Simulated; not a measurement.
# FeP (Pnma): local probes and further properties, part 2 of 2

Aim: for FeP (Pnma) in the cell below, make these runs: field gradients and densities at the nuclei; the cell as listed in the source, atoms relaxed.

DFT PBE, scalar-relativistic, plane waves, PAW.

### 3 The cell as listed in the source

The input, input.yaml:

```yaml
crystal:
  lattice:
    - [5.187, 0.0, 0.0]
    - [0.0, 3.093, 0.0]
    - [0.0, 0.0, 5.793]
  atoms:
    - { symbol: Fe, position: [0.9999388181, 0.75, 0.2020618759], spin: 0.72 }
    - { symbol: Fe, position: [6.11016e-05, 0.25, 0.7979381322], spin: -0.72 }
    - { symbol: Fe, position: [0.5000611819, 0.25, 0.7020618759], spin: 0.72 }
    - { symbol: Fe, position: [0.4999388984, 0.75, 0.2979381322], spin: -0.72 }
    - { symbol: P, position: [0.8088856287, 0.75, 0.5672113344] }
    - { symbol: P, position: [0.1911147732, 0.25, 0.4327886575] }
    - { symbol: P, position: [0.6911143713, 0.25, 0.0672113344] }
    - { symbol: P, position: [0.3088852268, 0.75, 0.9327886575] }
basis:
  ecutwfc: 420
  ecutrho_ratio: 4
kpoints:
  mp_grid: { grid: [8, 12, 6] }
hamiltonian:
  xc: pbe
scf:
  occupations: { method: gaussian, width: 0.05 }
output:
  forces: true
  stress: true
  eigenvalues: true
  populations: true
  efg: { contact_densities: true, quadrupole_moments_barn: { Fe: 0.16 } }
magnetization:
  spin_polarized: true
relax:
  f_tol: 0.01
  max_steps: 40
```

Started as:

```bash
> dft run input.yaml --threads 2 --pin off --max-ram 5120MiB --backend cpu --events-out ev --progress --plain --runs-dir out
```

The program printed:

```text
Warning: output.stress: scf.convergence.dr2_threshold = 1e-7 eV (the SCF's general default) is looser than the 8e-10 eV advised for a printed stress (1e-10 eV for each atom of the cell: 8). What an SCF threshold leaves in a stress goes as its square root, and in the free energy as the threshold itself, and one threshold admits the most on a small cell: of the crystals measured, under no hybrid functional and no lock of the moments, on runs that ended without the residual-converged pass, on stresses that held no estimate of that error, the worst erred by over 100 MPa in a component at 1e-7 eV an atom and by under 5 at 1e-10. Every solve of this run answers to scf.convergence.dr2_threshold, and the tensor of one is reported: a single SCF on the reported geometry and on this run's grids (its basis.xc_grid and basis.ecutrho_ratio typed), with scf.convergence.dr2_threshold at 8e-10 eV or tighter, prints it and tightens no other solve. Else set scf.convergence.dr2_threshold to 8e-10 eV or tighter. The threshold is an SCF's pass mark: one that does not reach it within its budget of iterations ends unconverged, or closes short of it on a stop that the run arms, and scf.convergence.dr2_threshold's page says what that costs each kind of run
Warning: RAYON_NUM_THREADS=2 ignored (pool sized by the plan → 2); use --threads N
Engine: dft, x86_64-unknown-linux-gnu
Pseudopotentials: kind: paw
Pseudopotential: Fe, paw, valence charge 16, recommended cutoff 420 eV (normal), Fe.paw
Pseudopotential: P, paw, valence charge 5, recommended cutoff 420 eV (normal), P.paw
Functional definition: PBE
  parameter kappa = 0.804
  parameter beta = 0.06672455060314922
  exchange = pbe_x(kappa = kappa, mu = beta*pi^2/3)
  correlation = pbe_c(beta = beta)
Crystal: 8 atoms, lattice volume = 92.939 Å³
Basis set: ecut = 420 eV, 1817 PW (Γ), exchange–correlation on 72×48×80 points (8 copies of the dense FFT grid, shifted against one another)
Bands: 53, of which v1, the nominal top of the filled ones, is band 42 counted from 1 (41 counted from 0)
Symmetry: 4 space group operations
Space group: Pmn21 (ITA 31), of the structure as read, at distance tolerance 4.5e-5 Å
Magnetic group: BNS 62.445 (UNI 543), of the structure as read, at distance tolerance 4.5e-5 Å
k-points: 140 of 576 (time reversal used)
Non-local potential: Fe, projectors of the file, l = 0: 3, l = 1: 2, l = 2: 3, l = 3: 1
Non-local potential: P, projectors of the file, l = 0: 2, l = 1: 2, l = 2: 2
PAW form: soft (Blöchl's): semilocal exchange-correlation on the pseudo side does not see the compensation charge
PAW one-centre angular grid: Fe, 590 points (default); XC on 64 Gauss nodes
PAW one-centre angular grid: P, 110 points (default); XC on 64 Gauss nodes
Initial density: superposition of atomic densities (chi_scale 0.1, normalization cell)
Starting moments: Σ|m| = 2.88 μB on 4 of 8 sites
Starting magnetic order: antiferromagnet; an inversion exchanges its spin sublattices: spin-degenerate at every k-point
Initial wavefunctions: pseudopotential atomic-orbital guess
Functional: x = pbe(κ = 0.804, μ = 0.2195149727645171), c = pbe(β = 0.06672455060314922)
SCF iter   1: F=—  HF=-20945.087289 eV  |F-HF|=—  |Δ(HF+E_count)|=         —  Δρ=4.74e-2 (↑4.74e-2 ↓4.74e-2)  dr2=4.08e0  dr2_m=2.27e-1  M=-0.000 μB ∫|m|=3.019 μB  β_m=0.30  ethr=3.10e-3  ⟨swp⟩=6.4  Hψ=56256  notcnv=0  defer=35
Mixer restart at iter 1: flushing history
preconditioner: auto → Kerker (q_TF=auto, 2.683 Å⁻¹)  [metal: Δε(μ)=0.009 eV  Ē_g=7.135 eV  σ=0.050 eV  W_gap=0.10  n_scr=38 (ndim 8)  ℏωp=27.8 eV  f_vac=0.000  D(μ)=3.00/eV (n_scr^D=20)]
spin=Collinear: Kerker preconditioning applied to the charge; magnetization (m = ρ↑ − ρ↓) channel mixes plain (no charge-response kernel on spin).
SCF iter   2: F=—  HF=-20944.146033 eV  |F-HF|=—  |Δ(HF+E_count)|=   9.41e-1  Δρ=2.33e-2 (↑2.33e-2 ↓2.33e-2)  dr2=9.04e-1  dr2_m=1.42e-1  M=-0.000 μB ∫|m|=3.084 μB  β_m=0.37  ethr=3.10e-3  ⟨swp⟩=2.0  Hψ=21743  notcnv=0  defer=1230
SCF iter   3: F=—  HF=-20946.561677 eV  |F-HF|=—  |Δ(HF+E_count)|=    2.42e0  Δρ=1.77e-2 (↑1.77e-2 ↓1.77e-2)  dr2=9.43e-1  dr2_m=6.45e-2  M=-0.000 μB ∫|m|=3.106 μB  β_m=0.68  ethr=1.08e-3  ⟨swp⟩=2.0  Hψ=16654  notcnv=0  defer=1230
SCF iter   4: F=—  HF=-20949.732426 eV  |F-HF|=—  |Δ(HF+E_count)|=    3.17e0  Δρ=9.38e-3 (↑9.37e-3 ↓9.38e-3)  dr2=5.15e-1  dr2_m=4.97e-4  M=0.000 μB ∫|m|=3.133 μB  β_m=0.84  ethr=1.08e-3  ⟨swp⟩=3.0  Hψ=25731  notcnv=0  defer=1230
SCF iter   5: F=—  HF=-20949.616791 eV  |F-HF|=—  |Δ(HF+E_count)|=   1.16e-1  Δρ=8.31e-3 (↑8.31e-3 ↓8.31e-3)  dr2=2.02e-1  dr2_m=2.56e-4  M=-0.000 μB ∫|m|=3.118 μB  β_m=0.92  ethr=6.14e-4  ⟨swp⟩=2.9  Hψ=26536  notcnv=0  defer=1262
SCF iter   6: F=—  HF=-20949.668505 eV  |F-HF|=—  |Δ(HF+E_count)|=         —  Δρ=4.06e-3 (↑4.06e-3 ↓4.06e-3)  dr2=5.21e-2  dr2_m=2.40e-5  M=0.000 μB ∫|m|=3.138 μB  β_m=0.92  ethr=2.41e-4  ⟨swp⟩=2.0  Hψ=19590  notcnv=0  defer=1262
Mixer restart at iter 6: flushing history
SCF iter   7: F=—  HF=-20949.685392 eV  |F-HF|=—  |Δ(HF+E_count)|=   1.69e-2  Δρ=5.72e-3 (↑5.67e-3 ↓5.72e-3)  dr2=7.12e-2  dr2_m=9.25e-4  M=-0.000 μB ∫|m|=3.174 μB  β_m=0.62  ethr=6.20e-5  ⟨swp⟩=2.7  Hψ=28130  notcnv=0  defer=1262
SCF iter   8: F=—  HF=-20949.670057 eV  |F-HF|=—  |Δ(HF+E_count)|=   1.53e-2  Δρ=1.49e-3 (↑1.48e-3 ↓1.49e-3)  dr2=3.85e-3  dr2_m=1.45e-4  M=-0.000 μB ∫|m|=3.163 μB  β_m=0.83  ethr=6.20e-5  ⟨swp⟩=2.2  Hψ=23830  notcnv=0  defer=1256
SCF iter   9: F=—  HF=-20949.669363 eV  |F-HF|=—  |Δ(HF+E_count)|=   6.93e-4  Δρ=7.10e-4 (↑6.91e-4 ↓7.10e-4)  dr2=1.20e-3  dr2_m=1.17e-5  M=0.000 μB ∫|m|=3.162 μB  β_m=0.91  ethr=4.59e-6  ⟨swp⟩=2.4  Hψ=23514  notcnv=0  defer=1256
SCF iter  10: F=—  HF=-20949.669272 eV  |F-HF|=—  |Δ(HF+E_count)|=   9.18e-5  Δρ=1.51e-4 (↑1.51e-4 ↓1.11e-4)  dr2=5.04e-5  dr2_m=3.85e-7  M=0.000 μB ∫|m|=3.161 μB  β_m=0.72  ethr=1.43e-6  ⟨swp⟩=2.1  Hψ=19656  notcnv=0  defer=1256
SCF iter  11: F=—  HF=-20949.669267 eV  |F-HF|=—  |Δ(HF+E_count)|=   4.46e-6  Δρ=5.79e-5 (↑4.44e-5 ↓5.79e-5)  dr2=7.03e-6  dr2_m=1.11e-7  M=-0.000 μB ∫|m|=3.161 μB  β_m=0.66  ethr=6.00e-8  ⟨swp⟩=2.0  Hψ=24941  notcnv=0  defer=1256
SCF iter  12: F=—  HF=-20949.669268 eV  |F-HF|=—  |Δ(HF+E_count)|=   6.39e-7  Δρ=1.81e-5 (↑1.21e-5 ↓1.81e-5)  dr2=5.81e-7  dr2_m=2.44e-8  M=-0.000 μB ∫|m|=3.161 μB  β_m=0.83  ethr=8.37e-9  ⟨swp⟩=2.3  Hψ=20558  notcnv=0  defer=1256
SCF iter  13: F=-20949.669266 eV  HF=-20949.669268 eV  |F-HF|=1.60e-6  |Δ(HF+E_count)|=   1.88e-7  Δρ=2.02e-5 (↑1.99e-5 ↓2.02e-5)  dr2=1.64e-6  dr2_m=1.51e-9  M=0.000 μB ∫|m|=3.161 μB  ethr=6.92e-10  ⟨swp⟩=8.5  Hψ=57459  notcnv=0
SCF 1 converged in 13 iterations: F = -20949.669266 eV  dr2 = 1.64e-6
relax step   1: F+E_penalty+E_count = -20949.66926635 eV  Δ(F+E_penalty+E_count) = +0.000e0 eV  max|allowed force component| = 6.896e-2 eV/Å  Δτ_max = 0.0000 Å  (13 SCF iters, dr2 threshold 2.50e-6 eV, accepted)
[... 15 lines left out ...]
relax step   2: F+E_penalty+E_count = -20949.67034165 eV  Δ(F+E_penalty+E_count) = -1.075e-3 eV  max|allowed force component| = 4.519e-2 eV/Å  Δτ_max = 0.0034 Å  (8 SCF iters, dr2 threshold 2.97e-7 eV, accepted)
[... 10 lines left out ...]
relax step   3: F+E_penalty+E_count = -20949.67083737 eV  Δ(F+E_penalty+E_count) = -4.957e-4 eV  max|allowed force component| = 1.110e-2 eV/Å  Δτ_max = 0.0039 Å  (7 SCF iters, dr2 threshold 1.28e-7 eV, accepted)
[... 9 lines left out ...]
relax step   4: F+E_penalty+E_count = -20949.67087839 eV  Δ(F+E_penalty+E_count) = -4.102e-5 eV  max|allowed force component| = 4.033e-3 eV/Å  Δτ_max = 0.0015 Å  (6 SCF iters, accepted)
SCF converged after 6 iterations
Magnetization: -0.0000 μB (42.0000 up, 42.0000 down)
Absolute magnetization: 3.1541 μB (∫|ρ↑−ρ↓|, with the PAW one-centre terms)
Spin contamination: 0.9824 ħ² per cell (⟨S²⟩ above its minimum at these occupations)
Per-site moments (μB) at R_I (Å): [(0.7053763854148584, 0.92200116636944), (-0.7053804723130505, 0.9220020342092289), (0.7053763854148579, 0.9220011663694393), (-0.7053804723130506, 0.9220020342092293), (0.0016476193565157441, 0.9220020342092293), (-0.001646098794436959, 0.9220011663694393), (0.0016476193565156496, 0.9220020342092289), (-0.001646098794437149, 0.92200116636944)]
Free energy (F): -20949.670878 eV
Harris-Foulkes:  -20949.670878 eV  (|F-HF|=8.98e-8)
Internal energy: -20949.669152 eV  (E = F + TS)
E sigma→0 (E₀):  -20949.670015 eV
Entropy (-TS):   -0.001726 eV (-0.216 meV/atom)
Fermi energy:    16.174321 eV
--- Per-component energies (eV) ---
  E_band       = -827.215437
  E_kinetic    = 1721.403677
  E_local      = -10556.520344  (includes V_loc(G=0)·N_el)
  E_nonlocal   = 988.653836
  E_hartree    = 4551.176842
  E_xc         = -730.927489
  E_vxc        = -868.757432  (∫ρ·V_xc dr)
  E_paw        = -7735.166943  (= ΣΔE_a)
  E_vpaw       = -1214.366293  (= ΣTr[D̂ρ^β])
  E_aug_tail   = 0.003480  (compensation charges beyond the density's cutoff)
  E_ewald      = -9188.292210
  E_smearing   = -0.001726  (= −TS)
  E_closure    = -0.000000  (closes the sum)
  Σ components = -20949.670878   (vs F -20949.670878, Δ=0.00e0)
--- Forces (eV/Å), atoms counted from 1 ---
  atom   1  Fe     0.00245627     0.00000000     0.00000706
  atom   2  Fe    -0.00246640     0.00000000    -0.00000083
  atom   3  Fe    -0.00245627     0.00000000     0.00000706
  atom   4  Fe     0.00246640     0.00000000    -0.00000083
  atom   5  P      0.00399281     0.00000000    -0.00003092
  atom   6  P     -0.00403261     0.00000000    -0.00000092
  atom   7  P     -0.00399281     0.00000000    -0.00003092
  atom   8  P      0.00403261     0.00000000    -0.00000092
  max |Σ_I F_I| component: 5.12e-5 eV/Å
--- Stress (GPa, compression-positive) ---
       -4.090800       0.000000       0.000000
        0.000000      -4.935403       0.000000
        0.000000       0.000000      -4.019799
  P = ⅓ Tr σ = -4.3487 GPa (-43.487 kbar)
--- PAW observables at the nuclei: V_zz in 10²¹ V/m², potentials from the cell's mean, atoms counted from 1 ---
  atom   1  Fe V_zz =    +3.838910   η = 0.7553   by run symmetry: allowed   C_q = +14.8519 MHz
            electrostatic potential = -3211.203641 V   contact ρ = 100571.022448 e/Å³   contact ρ_s (e/Å³): all electrons -0.084111, valence +1.621528
  atom   2  Fe V_zz =    +3.838662   η = 0.7553   by run symmetry: allowed   C_q = +14.8510 MHz
            electrostatic potential = -3211.201001 V   contact ρ = 100571.024180 e/Å³   contact ρ_s (e/Å³): all electrons +0.084136, valence -1.621508
  atom   3  Fe V_zz =    +3.838910   η = 0.7553   by run symmetry: allowed   C_q = +14.8519 MHz
            electrostatic potential = -3211.203641 V   contact ρ = 100571.022448 e/Å³   contact ρ_s (e/Å³): all electrons -0.084111, valence +1.621528
  atom   4  Fe V_zz =    +3.838662   η = 0.7553   by run symmetry: allowed   C_q = +14.8510 MHz
            electrostatic potential = -3211.201001 V   contact ρ = 100571.024180 e/Å³   contact ρ_s (e/Å³): all electrons +0.084136, valence -1.621508
  atom   5  P  V_zz =    -4.870643   η = 0.3338   by run symmetry: allowed
            electrostatic potential = -1501.446525 V   contact ρ = 16019.398563 e/Å³   contact ρ_s (e/Å³): all electrons +0.233468, valence +0.228858
  atom   6  P  V_zz =    -4.870574   η = 0.3338   by run symmetry: allowed
            electrostatic potential = -1501.446546 V   contact ρ = 16019.398534 e/Å³   contact ρ_s (e/Å³): all electrons -0.233437, valence -0.228828
  atom   7  P  V_zz =    -4.870643   η = 0.3338   by run symmetry: allowed
            electrostatic potential = -1501.446525 V   contact ρ = 16019.398563 e/Å³   contact ρ_s (e/Å³): all electrons +0.233468, valence +0.228858
  atom   8  P  V_zz =    -4.870574   η = 0.3338   by run symmetry: allowed
            electrostatic potential = -1501.446546 V   contact ρ = 16019.398534 e/Å³   contact ρ_s (e/Å³): all electrons -0.233437, valence -0.228828
--- Band table (eV; the first three rows and the last of 280) ---
  k-point 0 ↑: bands = ["-71.0250", "-71.0249", "-70.1940", "-70.1939", "-37.2162", "-37.2158", "-37.1516", "-37.1508", "-36.9984", "-36.9983", "-36.3704", "-36.3693", "-36.3302", "-36.3300", "-36.2181", "-36.2179", "1.2818", "3.6574", "5.5366", "5.5847", "8.7602", "8.8139", "10.9464", "11.4280", "11.6816", "12.4900", "12.6434", "12.8427", "12.9361", "13.4294", "13.8614", "14.0376", "14.4661", "14.4889", "14.6543", "14.9014", "15.1927", "15.2901", "15.3278", "15.5874", "15.6195", "15.9897", "16.0071", "16.8243", "17.9176", "17.9748", "19.1139", "19.2471", "19.3892", "19.7589", "20.5542", "21.6148", "21.7891"]
[... 3 lines left out ...]
--- Relaxed structure (4 steps of the walk, 4 accepted, 0 SCFs on fresh bases) ---
  F+E_penalty+E_count = -20949.67087839 eV   max|allowed force component| = 4.033e-3 eV/Å
  atoms:
    - { symbol: Fe, position: [1.0009405558166709, 0.75, 0.20249442825175476] }
    - { symbol: Fe, position: [-0.0009405140080219759, 0.25, 0.7975054776587475] }
    - { symbol: Fe, position: [0.4990594441833291, 0.25, 0.7024944282517546] }
    - { symbol: Fe, position: [0.500940514008022, 0.75, 0.2975054776587474] }
    - { symbol: P, position: [0.8080142614892064, 0.75, 0.5681943433472793] }
    - { symbol: P, position: [0.19198605897432364, 0.25, 0.4318057507422184] }
    - { symbol: P, position: [0.6919857385107938, 0.25, 0.0681943433472793] }
    - { symbol: P, position: [0.3080139410256764, 0.75, 0.9318057507422183] }
--- Löwdin populations: 8 sites ---
  site symbol       q [e]    m [muB]
     0     Fe     15.7479     0.7234
     1     Fe     15.7478    -0.7234
     2     Fe     15.7479     0.7234
     3     Fe     15.7478    -0.7234
     4      P      4.9690     0.0049
     5      P      4.9690    -0.0049
     6      P      4.9690     0.0049
     7      P      4.9690    -0.0049
  spilling = 0.013482 (of n_electrons = 84.000000)
```

Wall time 10 min (2 threads of Intel Xeon at 2.50GHz (Skylake/Cascade Lake), shared host); peak memory 1.2 GiB.

The steps of the relaxation:

```tsv
step	energy from step 1 (meV/atom)	largest force component (eV/Å)
1	0.0	0.069
2	-0.1	0.045
3	-0.2	0.011
4	-0.2	0.004
```

Step 1 is the start.

This gives: volume 11.617 Å³/atom, pressure -4.35 GPa, a metal on this mesh, moments in the atoms' spheres Fe 0.71, -0.71 μB.

```tsv
site	Vzz (10²¹ V/m²)	η	isotope	CQ (MHz)
Fe1	3.839	0.76	57Fe	14.85
Fe2	3.839	0.76	57Fe	14.85
Fe3	3.839	0.76	57Fe	14.85
Fe4	3.839	0.76	57Fe	14.85
P5	-4.871	0.33	-	-
P6	-4.871	0.33	-	-
P7	-4.871	0.33	-	-
P8	-4.871	0.33	-	-
```

### 4 Results

What follows sums up all 2 parts.

| quantity | value |
| --- | --- |
| largest field gradient | -4.92 × 10²¹ V/m² at P6 |
| largest field gradient (listed cell) | -4.87 × 10²¹ V/m² at P5 |
| pressure at the listed cell | -4.3 GPa |

At the listed cell this level shows -4.3 GPa: it wants a smaller volume, 11.34 against 11.62 Å³/atom.
